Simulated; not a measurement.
# BGeP (triplet): wB97M-V, B2PLYP, RPA-PBE over vertical spin and charge gaps and displaced geometries, cc-pVDZ

Aim: run BGeP (triplet) with these functionals over vertical spin and charge gaps and displaced geometries, and hold them against the top wave-function level at the same points.

Computed with an electronic-structure code, Gaussian basis. Level: cc-pVDZ, all electrons in the functionals, frozen cores in the correlation of double hybrids and RPA.

The runs, in order: wB97M-V, B2PLYP, RPA-PBE, at charge 0, triplet; charge 0, singlet; charge 0, quintet; charge 1, doublet; charge 1, quartet; displaced geometry v1; displaced geometry v2.

32 further runs of the same task are left out: 3 for a known fault of the program, 12 that didn't finish, 17 set aside as unsound or not needed.

### Step 1. What is computed

The geometry is a PBE0/def2-TZVP stationary point (not a proven minimum). No spin-orbit coupling is included. The filled d shell of Ge may be among the frozen orbitals whatever the setting's name suggests; the logs give the count.

3 atoms, charge 0, spin multiplicity 3.

Atoms are counted from 1 here; the program's logs count them from 0.

Bond lengths: B1–Ge2 2.182 Å, B1–P3 1.788 Å, Ge2–P3 2.237 Å. Angles: Ge2–B1–P3 67.8°, B1–Ge2–P3 47.7°, B1–P3–Ge2 64.5°.

No dispersion term is added; wB97M-V holds VV10 nonlocal correlation.

The geometry shown and the zero of energy belong to the point charge 0, triplet. The yardstick, UCCSDT(Q), and other wave-function levels (R restricted, U unrestricted, valence and pair active spaces) come from earlier runs.

### Step 2. wB97M-V, charge 0, triplet

in.yaml

```yaml
crystal:
  periodic: [false, false, false]
  atoms:
    - {symbol: B, position_ang: [0.000000, -1.356815, -0.905184]}
    - {symbol: Ge, position_ang: [0.000000, 0.055950, 0.757740]}
    - {symbol: P, position_ang: [0.000000, 0.342363, -1.461116]}
basis:
  gaussian: {orbitals: cc-pVDZ}
magnetization: {spin_polarized: true, initial_magnetization: 2}
hamiltonian: {xc: {name: wB97M-V}}
output: {orbitals: {seedname: orbitals}}
```

Run with:

```
dft run in.yaml --threads 1 --pin off --events-out ev --progress --plain --max-ram 2393MiB
```

Log, shortened:

```text
Functional definition: wB97M-V
  name "wB97M-V"
  cite "Mardirossian & Head-Gordon, J. Chem. Phys. 144, 214110 (2016) doi:10.1063/1.4952647"
  cite "Becke, J. Chem. Phys. 107, 8554 (1997) doi:10.1063/1.475007"
  cite "Vydrov & Van Voorhis, J. Chem. Phys. 133, 244103 (2010) doi:10.1063/1.3521275"
  # Of w^i u^j: cxij and so on, Table III.
[...]
  gx(w, u) = 1 - cx + cx01*u + cx10*w
  gss(w, u) = css00 + css04*u^4 + css10*w + css20*w^2 + css43*w^4*u^3
  gos(w, u) = cos00 + cos10*w + (cos20 + cos21*u)*w^2 + (cos60 + cos61*u)*w^6
[...]
      + integral(e_c_pw_mod_opposite_spin*gos(b97_w_opposite, b97_u_opposite)) + vv10(b, c)
654 factors; integrals over basis functions are off by at most 7.8e-4 eV
178 factors; integrals over basis functions are off by at most 3.7e-6 eV
[...]
mean field -66475.39478748 eV, -2442.9256997991 hartree, gradient 4.3e-5 eV, S^2 2.012154; 2 other end points of the search recorded, 0 dependent functions left out
reference -66475.39481816 eV, -2442.9257009266 hartree; 27, 25 occupied and 32, 34 virtual orbitals, 654 factors
Total energy: -66475.39481816 eV, -2442.9257009266 hartree
```

Run time: 14 s. Hardware: 1 thread of Arm Neoverse V2, shared host.

From the report: ⟨S²⟩ of the determinant 2.012 (pure triplet: 2.00).

### Step 3. wB97M-V, charge 0, singlet

in.yaml: that of step 2 with these lines changed.

```diff
@@ -8,4 +8,4 @@
   gaussian: {orbitals: cc-pVDZ}
-magnetization: {spin_polarized: true, initial_magnetization: 2}
+magnetization: {spin_polarized: true, initial_magnetization: 0}
 hamiltonian: {xc: {name: wB97M-V}}
-output: {orbitals: {seedname: orbitals}}
+output: {forces: true, orbitals: {seedname: orbitals}}
```

Same command.

Log, shortened:

```text
Functional definition: wB97M-V
  name "wB97M-V"
  cite "Mardirossian & Head-Gordon, J. Chem. Phys. 144, 214110 (2016) doi:10.1063/1.4952647"
  cite "Becke, J. Chem. Phys. 107, 8554 (1997) doi:10.1063/1.475007"
  cite "Vydrov & Van Voorhis, J. Chem. Phys. 133, 244103 (2010) doi:10.1063/1.3521275"
  # Of w^i u^j: cxij and so on, Table III.
[...]
  gx(w, u) = 1 - cx + cx01*u + cx10*w
  gss(w, u) = css00 + css04*u^4 + css10*w + css20*w^2 + css43*w^4*u^3
  gos(w, u) = cos00 + cos10*w + (cos20 + cos21*u)*w^2 + (cos60 + cos61*u)*w^6
[...]
      + integral(e_c_pw_mod_opposite_spin*gos(b97_w_opposite, b97_u_opposite)) + vv10(b, c)
654 factors; integrals over basis functions are off by at most 7.8e-4 eV
178 factors; integrals over basis functions are off by at most 3.7e-6 eV
[...]
mean field -66475.73294918 eV, -2442.9381270121 hartree, gradient 1.8e-5 eV, S^2 0.269570; 5 other end points of the search recorded, 0 dependent functions left out
[...]
reference -66475.73298002 eV, -2442.9381281457 hartree; 26, 26 occupied and 33, 33 virtual orbitals, 654 factors
Total energy: -66475.73298002 eV, -2442.9381281457 hartree
Atom 0 at     0.000000    -1.356815    -0.905184 Å, force     0.000000     1.846333     1.060665 eV/Å
Atom 1 at     0.000000     0.055950     0.757740 Å, force    -0.000000    -1.353164     0.606746 eV/Å
Atom 2 at     0.000000     0.342363    -1.461116 Å, force    -0.000000    -0.493169    -1.667411 eV/Å
Dipole moment:    -0.000000     0.130707     0.142777 e Å
```

Wall time 32 s (1 thread of Arm Neoverse V2, shared host).

From the report: ⟨S²⟩ of the determinant 0.270 (pure singlet: 0.00).

From charge 0, triplet: -7.8 kcal/mol.

### Step 4. wB97M-V, charge 0, quintet

in.yaml: that of step 3 with these lines changed.

```diff
@@ -8,4 +8,4 @@
   gaussian: {orbitals: cc-pVDZ}
-magnetization: {spin_polarized: true, initial_magnetization: 0}
+magnetization: {spin_polarized: true, initial_magnetization: 4}
 hamiltonian: {xc: {name: wB97M-V}}
-output: {forces: true, orbitals: {seedname: orbitals}}
+output: {orbitals: {seedname: orbitals}}
```

The command is unchanged.

Log, shortened:

```text
Functional definition: wB97M-V
  name "wB97M-V"
  cite "Mardirossian & Head-Gordon, J. Chem. Phys. 144, 214110 (2016) doi:10.1063/1.4952647"
  cite "Becke, J. Chem. Phys. 107, 8554 (1997) doi:10.1063/1.475007"
  cite "Vydrov & Van Voorhis, J. Chem. Phys. 133, 244103 (2010) doi:10.1063/1.3521275"
  # Of w^i u^j: cxij and so on, Table III.
[...]
  gx(w, u) = 1 - cx + cx01*u + cx10*w
  gss(w, u) = css00 + css04*u^4 + css10*w + css20*w^2 + css43*w^4*u^3
  gos(w, u) = cos00 + cos10*w + (cos20 + cos21*u)*w^2 + (cos60 + cos61*u)*w^6
[...]
      + integral(e_c_pw_mod_opposite_spin*gos(b97_w_opposite, b97_u_opposite)) + vv10(b, c)
654 factors; integrals over basis functions are off by at most 7.8e-4 eV
178 factors; integrals over basis functions are off by at most 3.7e-6 eV
[...]
mean field -66472.67322220 eV, -2442.8256841195 hartree, gradient 2.0e-5 eV, S^2 6.008365; 4 other end points of the search recorded, 0 dependent functions left out
reference -66472.67325191 eV, -2442.8256852116 hartree; 28, 24 occupied and 31, 35 virtual orbitals, 654 factors
Total energy: -66472.67325191 eV, -2442.8256852116 hartree
```

It took 16 s on 1 thread of Arm Neoverse V2, shared host.

From the report: ⟨S²⟩ of the determinant 6.008 (pure quintet: 6.00).

From charge 0, triplet: +62.8 kcal/mol.

### Step 5. wB97M-V, charge 1, doublet

in.yaml: that of step 4 with these lines changed.

```diff
@@ -8,3 +8,4 @@
   gaussian: {orbitals: cc-pVDZ}
-magnetization: {spin_polarized: true, initial_magnetization: 4}
+total_charge: 1
+magnetization: {spin_polarized: true, initial_magnetization: 1}
 hamiltonian: {xc: {name: wB97M-V}}
```

The command is unchanged.

Log, shortened:

```text
Functional definition: wB97M-V
  name "wB97M-V"
  cite "Mardirossian & Head-Gordon, J. Chem. Phys. 144, 214110 (2016) doi:10.1063/1.4952647"
  cite "Becke, J. Chem. Phys. 107, 8554 (1997) doi:10.1063/1.475007"
  cite "Vydrov & Van Voorhis, J. Chem. Phys. 133, 244103 (2010) doi:10.1063/1.3521275"
  # Of w^i u^j: cxij and so on, Table III.
[...]
  gx(w, u) = 1 - cx + cx01*u + cx10*w
  gss(w, u) = css00 + css04*u^4 + css10*w + css20*w^2 + css43*w^4*u^3
  gos(w, u) = cos00 + cos10*w + (cos20 + cos21*u)*w^2 + (cos60 + cos61*u)*w^6
[...]
      + integral(e_c_pw_mod_opposite_spin*gos(b97_w_opposite, b97_u_opposite)) + vv10(b, c)
654 factors; integrals over basis functions are off by at most 7.8e-4 eV
178 factors; integrals over basis functions are off by at most 3.7e-6 eV
[...]
mean field -66467.45749035 eV, -2442.6340095094 hartree, gradient 4.9e-5 eV, S^2 0.806235; 4 other end points of the search recorded, 0 dependent functions left out
reference -66467.45752310 eV, -2442.6340107130 hartree; 26, 25 occupied and 33, 34 virtual orbitals, 654 factors
Total energy: -66467.45752310 eV, -2442.6340107130 hartree
```

Run time: 16 s. Hardware: 1 thread of Arm Neoverse V2, shared host.

From the report: ⟨S²⟩ of the determinant 0.806 (pure doublet: 0.75).

From charge 0, triplet: +183.0 kcal/mol.

### Step 6. wB97M-V, charge 1, quartet

in.yaml: that of step 5 with these lines changed.

```diff
@@ -9,3 +9,3 @@
 total_charge: 1
-magnetization: {spin_polarized: true, initial_magnetization: 1}
+magnetization: {spin_polarized: true, initial_magnetization: 3}
 hamiltonian: {xc: {name: wB97M-V}}
```

Launched as before.

Log, shortened:

```text
Functional definition: wB97M-V
  name "wB97M-V"
  cite "Mardirossian & Head-Gordon, J. Chem. Phys. 144, 214110 (2016) doi:10.1063/1.4952647"
  cite "Becke, J. Chem. Phys. 107, 8554 (1997) doi:10.1063/1.475007"
  cite "Vydrov & Van Voorhis, J. Chem. Phys. 133, 244103 (2010) doi:10.1063/1.3521275"
  # Of w^i u^j: cxij and so on, Table III.
[...]
  gx(w, u) = 1 - cx + cx01*u + cx10*w
  gss(w, u) = css00 + css04*u^4 + css10*w + css20*w^2 + css43*w^4*u^3
  gos(w, u) = cos00 + cos10*w + (cos20 + cos21*u)*w^2 + (cos60 + cos61*u)*w^6
[...]
      + integral(e_c_pw_mod_opposite_spin*gos(b97_w_opposite, b97_u_opposite)) + vv10(b, c)
654 factors; integrals over basis functions are off by at most 7.8e-4 eV
178 factors; integrals over basis functions are off by at most 3.7e-6 eV
[...]
mean field -66466.08516690 eV, -2442.5835775528 hartree, gradient 9.8e-6 eV, S^2 3.762959; 1 other end points of the search recorded, 0 dependent functions left out
reference -66466.08519894 eV, -2442.5835787303 hartree; 27, 24 occupied and 32, 35 virtual orbitals, 654 factors
Total energy: -66466.08519894 eV, -2442.5835787303 hartree
```

Wall time 17 s (1 thread of Arm Neoverse V2, shared host).

From the report: ⟨S²⟩ of the determinant 3.763 (pure quartet: 3.75).

From charge 0, triplet: +214.7 kcal/mol.

### Step 7. wB97M-V, displaced geometry v1

in.yaml

```yaml
crystal:
  periodic: [false, false, false]
  atoms:
    - {symbol: B, position_ang: [-0.012229, -1.358252, -0.883550]}
    - {symbol: Ge, position_ang: [-0.013062, 0.038371, 0.768221]}
    - {symbol: P, position_ang: [0.034902, 0.384094, -1.493248]}
basis:
  gaussian: {orbitals: cc-pVDZ}
magnetization: {spin_polarized: true, initial_magnetization: 2}
hamiltonian: {xc: {name: wB97M-V}}
output: {orbitals: {seedname: orbitals}}
```

The command is unchanged.

Log, shortened:

```text
Functional definition: wB97M-V
  name "wB97M-V"
  cite "Mardirossian & Head-Gordon, J. Chem. Phys. 144, 214110 (2016) doi:10.1063/1.4952647"
  cite "Becke, J. Chem. Phys. 107, 8554 (1997) doi:10.1063/1.475007"
  cite "Vydrov & Van Voorhis, J. Chem. Phys. 133, 244103 (2010) doi:10.1063/1.3521275"
  # Of w^i u^j: cxij and so on, Table III.
[...]
  gx(w, u) = 1 - cx + cx01*u + cx10*w
  gss(w, u) = css00 + css04*u^4 + css10*w + css20*w^2 + css43*w^4*u^3
  gos(w, u) = cos00 + cos10*w + (cos20 + cos21*u)*w^2 + (cos60 + cos61*u)*w^6
[...]
      + integral(e_c_pw_mod_opposite_spin*gos(b97_w_opposite, b97_u_opposite)) + vv10(b, c)
654 factors; integrals over basis functions are off by at most 8.4e-4 eV
178 factors; integrals over basis functions are off by at most 3.8e-6 eV
[...]
mean field -66475.35789561 eV, -2442.9243440477 hartree, gradient 6.6e-5 eV, S^2 2.012966; 2 other end points of the search recorded, 0 dependent functions left out
reference -66475.35792630 eV, -2442.9243451754 hartree; 27, 25 occupied and 32, 34 virtual orbitals, 654 factors
Total energy: -66475.35792630 eV, -2442.9243451754 hartree
```

Wall time 13 s (1 thread of Arm Neoverse V2, shared host).

From the report: ⟨S²⟩ of the determinant 2.013 (pure triplet: 2.00).

From charge 0, triplet: +0.9 kcal/mol.

### Step 8. wB97M-V, displaced geometry v2

in.yaml

```yaml
crystal:
  periodic: [false, false, false]
  atoms:
    - {symbol: B, position_ang: [0.128556, -1.355620, -0.913468]}
    - {symbol: Ge, position_ang: [-0.036318, 0.065518, 0.761049]}
    - {symbol: P, position_ang: [0.040302, 0.319508, -1.465987]}
basis:
  gaussian: {orbitals: cc-pVDZ}
magnetization: {spin_polarized: true, initial_magnetization: 2}
hamiltonian: {xc: {name: wB97M-V}}
output: {orbitals: {seedname: orbitals}}
```

Same command.

Log, shortened:

```text
Functional definition: wB97M-V
  name "wB97M-V"
  cite "Mardirossian & Head-Gordon, J. Chem. Phys. 144, 214110 (2016) doi:10.1063/1.4952647"
  cite "Becke, J. Chem. Phys. 107, 8554 (1997) doi:10.1063/1.475007"
  cite "Vydrov & Van Voorhis, J. Chem. Phys. 133, 244103 (2010) doi:10.1063/1.3521275"
  # Of w^i u^j: cxij and so on, Table III.
[...]
  gx(w, u) = 1 - cx + cx01*u + cx10*w
  gss(w, u) = css00 + css04*u^4 + css10*w + css20*w^2 + css43*w^4*u^3
  gos(w, u) = cos00 + cos10*w + (cos20 + cos21*u)*w^2 + (cos60 + cos61*u)*w^6
[...]
      + integral(e_c_pw_mod_opposite_spin*gos(b97_w_opposite, b97_u_opposite)) + vv10(b, c)
654 factors; integrals over basis functions are off by at most 7.9e-4 eV
178 factors; integrals over basis functions are off by at most 3.5e-6 eV
[...]
mean field -66475.38594480 eV, -2442.9253748365 hartree, gradient 8.4e-5 eV, S^2 2.012133; 2 other end points of the search recorded, 0 dependent functions left out
reference -66475.38597551 eV, -2442.9253759652 hartree; 27, 25 occupied and 32, 34 virtual orbitals, 654 factors
Total energy: -66475.38597551 eV, -2442.9253759652 hartree
```

Run time: 13 s. Hardware: 1 thread of Arm Neoverse V2, shared host.

From the report: ⟨S²⟩ of the determinant 2.012 (pure triplet: 2.00).

From charge 0, triplet: +0.2 kcal/mol.

### Step 9. B2PLYP, charge 0, triplet

in.yaml

```yaml
crystal:
  periodic: [false, false, false]
  atoms:
    - {symbol: B, position_ang: [0.000000, -1.356815, -0.905184]}
    - {symbol: Ge, position_ang: [0.000000, 0.055950, 0.757740]}
    - {symbol: P, position_ang: [0.000000, 0.342363, -1.461116]}
basis:
  gaussian: {orbitals: cc-pVDZ}
magnetization: {spin_polarized: true, initial_magnetization: 2}
hamiltonian: {xc: {name: B2PLYP}}
correlation: {electrons: outside_noble_gas}
```

The command is unchanged.

Log, shortened:

```text
Functional definition: B2PLYP
  name "B2PLYP"
  cite "Grimme, J. Chem. Phys. 124, 034108 (2006) doi:10.1063/1.2148954"
  cite "Becke, Phys. Rev. A 38, 3098 (1988) doi:10.1103/PhysRevA.38.3098"
  cite "Lee, Yang & Parr, Phys. Rev. B 37, 785 (1988) doi:10.1103/PhysRevB.37.785"
[...]
654 factors; integrals over basis functions are off by at most 7.8e-4 eV
[...]
mean field -66461.33096642 eV, -2442.4088639079 hartree, gradient 6.3e-6 eV, S^2 2.018987; 0 other end points of the search recorded, 0 dependent functions left out
20 core orbitals not correlated: weight in the atoms' cores, before any rotation towards them, 0.999 or more for the frozen orbitals, at most 0.001 for the correlated occupied ones
reference -66461.33108564 eV, -2442.4088682892 hartree; 7, 5 occupied and 32, 34 virtual orbitals, 654 factors
second order -8.60068229 eV of doubles, -0.00000000 eV of singles
Total energy: -66463.65326986 eV, -2442.4942069852 hartree
```

It took 3.7 s on 1 thread of Arm Neoverse V2, shared host.

From the report: ⟨S²⟩ of the determinant 2.019 (pure triplet: 2.00).

### Step 10. B2PLYP, charge 0, singlet

in.yaml: that of step 9 with these lines changed.

```diff
@@ -8,3 +8,3 @@
   gaussian: {orbitals: cc-pVDZ}
-magnetization: {spin_polarized: true, initial_magnetization: 2}
+magnetization: {spin_polarized: true, initial_magnetization: 0}
 hamiltonian: {xc: {name: B2PLYP}}
```

The command is unchanged.

Log, shortened:

```text
Functional definition: B2PLYP
  name "B2PLYP"
  cite "Grimme, J. Chem. Phys. 124, 034108 (2006) doi:10.1063/1.2148954"
  cite "Becke, Phys. Rev. A 38, 3098 (1988) doi:10.1103/PhysRevA.38.3098"
  cite "Lee, Yang & Parr, Phys. Rev. B 37, 785 (1988) doi:10.1103/PhysRevB.37.785"
[...]
654 factors; integrals over basis functions are off by at most 7.8e-4 eV
[...]
mean field -66461.52258594 eV, -2442.4159057952 hartree, gradient 2.6e-6 eV, S^2 0.654144; 5 other end points of the search recorded, 0 dependent functions left out
20 core orbitals not correlated: weight in the atoms' cores, before any rotation towards them, 0.999 or more for the frozen orbitals, at most 0.001 for the correlated occupied ones
reference -66461.52270854 eV, -2442.4159103009 hartree; 6, 6 occupied and 33, 33 virtual orbitals, 654 factors
second order -8.76829087 eV of doubles, -0.00000000 eV of singles
Total energy: -66463.89014708 eV, -2442.5029120623 hartree
```

It took 11 s on 1 thread of Arm Neoverse V2, shared host.

From the report: ⟨S²⟩ of the determinant 0.654 (pure singlet: 0.00). The determinant is far from a pure spin state, so its energy mixes those of several spin states (harmless only where they are near-degenerate, as at dissociation).

From charge 0, triplet: -5.5 kcal/mol.

### Step 11. B2PLYP, charge 0, quintet

in.yaml: that of step 10 with these lines changed.

```diff
@@ -8,3 +8,3 @@
   gaussian: {orbitals: cc-pVDZ}
-magnetization: {spin_polarized: true, initial_magnetization: 0}
+magnetization: {spin_polarized: true, initial_magnetization: 4}
 hamiltonian: {xc: {name: B2PLYP}}
```

Launched as before.

Log, shortened:

```text
Functional definition: B2PLYP
  name "B2PLYP"
  cite "Grimme, J. Chem. Phys. 124, 034108 (2006) doi:10.1063/1.2148954"
  cite "Becke, Phys. Rev. A 38, 3098 (1988) doi:10.1103/PhysRevA.38.3098"
  cite "Lee, Yang & Parr, Phys. Rev. B 37, 785 (1988) doi:10.1103/PhysRevB.37.785"
[...]
654 factors; integrals over basis functions are off by at most 7.8e-4 eV
[...]
mean field -66458.81955438 eV, -2442.3165712175 hartree, gradient 1.9e-6 eV, S^2 6.015559; 6 other end points of the search recorded, 0 dependent functions left out
20 core orbitals not correlated: weight in the atoms' cores, before any rotation towards them, 0.999 or more for the frozen orbitals, at most 0.001 for the correlated occupied ones
reference -66458.81967470 eV, -2442.3165756393 hartree; 8, 4 occupied and 31, 35 virtual orbitals, 654 factors
second order -7.89111399 eV of doubles, -0.00000000 eV of singles
Total energy: -66460.95027548 eV, -2442.3948737737 hartree
```

Run time: 6 s. Hardware: 1 thread of Arm Neoverse V2, shared host.

From the report: ⟨S²⟩ of the determinant 6.016 (pure quintet: 6.00).

From charge 0, triplet: +62.3 kcal/mol.

### Step 12. B2PLYP, charge 1, doublet

in.yaml: that of step 11 with these lines changed.

```diff
@@ -8,3 +8,4 @@
   gaussian: {orbitals: cc-pVDZ}
-magnetization: {spin_polarized: true, initial_magnetization: 4}
+total_charge: 1
+magnetization: {spin_polarized: true, initial_magnetization: 1}
 hamiltonian: {xc: {name: B2PLYP}}
```

Launched as before.

Log, shortened:

```text
Functional definition: B2PLYP
  name "B2PLYP"
  cite "Grimme, J. Chem. Phys. 124, 034108 (2006) doi:10.1063/1.2148954"
  cite "Becke, Phys. Rev. A 38, 3098 (1988) doi:10.1103/PhysRevA.38.3098"
  cite "Lee, Yang & Parr, Phys. Rev. B 37, 785 (1988) doi:10.1103/PhysRevB.37.785"
[...]
654 factors; integrals over basis functions are off by at most 7.8e-4 eV
[...]
mean field -66453.46548099 eV, -2442.1198126495 hartree, gradient 6.7e-6 eV, S^2 0.906951; 4 other end points of the search recorded, 0 dependent functions left out
20 core orbitals not correlated: weight in the atoms' cores, before any rotation towards them, 0.999 or more for the frozen orbitals, at most 0.001 for the correlated occupied ones
reference -66453.46560705 eV, -2442.1198172822 hartree; 6, 5 occupied and 33, 34 virtual orbitals, 654 factors
second order -8.40467324 eV of doubles, -0.00000000 eV of singles
Total energy: -66455.73486882 eV, -2442.2032111143 hartree
```

Run time: 6 s. Hardware: 1 thread of Arm Neoverse V2, shared host.

From the report: ⟨S²⟩ of the determinant 0.907 (pure doublet: 0.75).

From charge 0, triplet: +182.6 kcal/mol.

### Step 13. B2PLYP, charge 1, quartet

in.yaml: that of step 12 with these lines changed.

```diff
@@ -9,3 +9,3 @@
 total_charge: 1
-magnetization: {spin_polarized: true, initial_magnetization: 1}
+magnetization: {spin_polarized: true, initial_magnetization: 3}
 hamiltonian: {xc: {name: B2PLYP}}
```

Launched as before.

Log, shortened:

```text
Functional definition: B2PLYP
  name "B2PLYP"
  cite "Grimme, J. Chem. Phys. 124, 034108 (2006) doi:10.1063/1.2148954"
  cite "Becke, Phys. Rev. A 38, 3098 (1988) doi:10.1103/PhysRevA.38.3098"
  cite "Lee, Yang & Parr, Phys. Rev. B 37, 785 (1988) doi:10.1103/PhysRevB.37.785"
[...]
654 factors; integrals over basis functions are off by at most 7.8e-4 eV
[...]
mean field -66452.39314481 eV, -2442.0804050217 hartree, gradient 1.2e-6 eV, S^2 3.768636; 2 other end points of the search recorded, 0 dependent functions left out
20 core orbitals not correlated: weight in the atoms' cores, before any rotation towards them, 0.999 or more for the frozen orbitals, at most 0.001 for the correlated occupied ones
reference -66452.39327252 eV, -2442.0804097151 hartree; 7, 4 occupied and 32, 35 virtual orbitals, 654 factors
second order -7.60777512 eV of doubles, -0.00000000 eV of singles
Total energy: -66454.44737180 eV, -2442.1558964714 hartree
```

Run time: 7.5 s. Hardware: 1 thread of Arm Neoverse V2, shared host.

From the report: ⟨S²⟩ of the determinant 3.769 (pure quartet: 3.75).

From charge 0, triplet: +212.3 kcal/mol.

(Continued in part 2 of 2.)
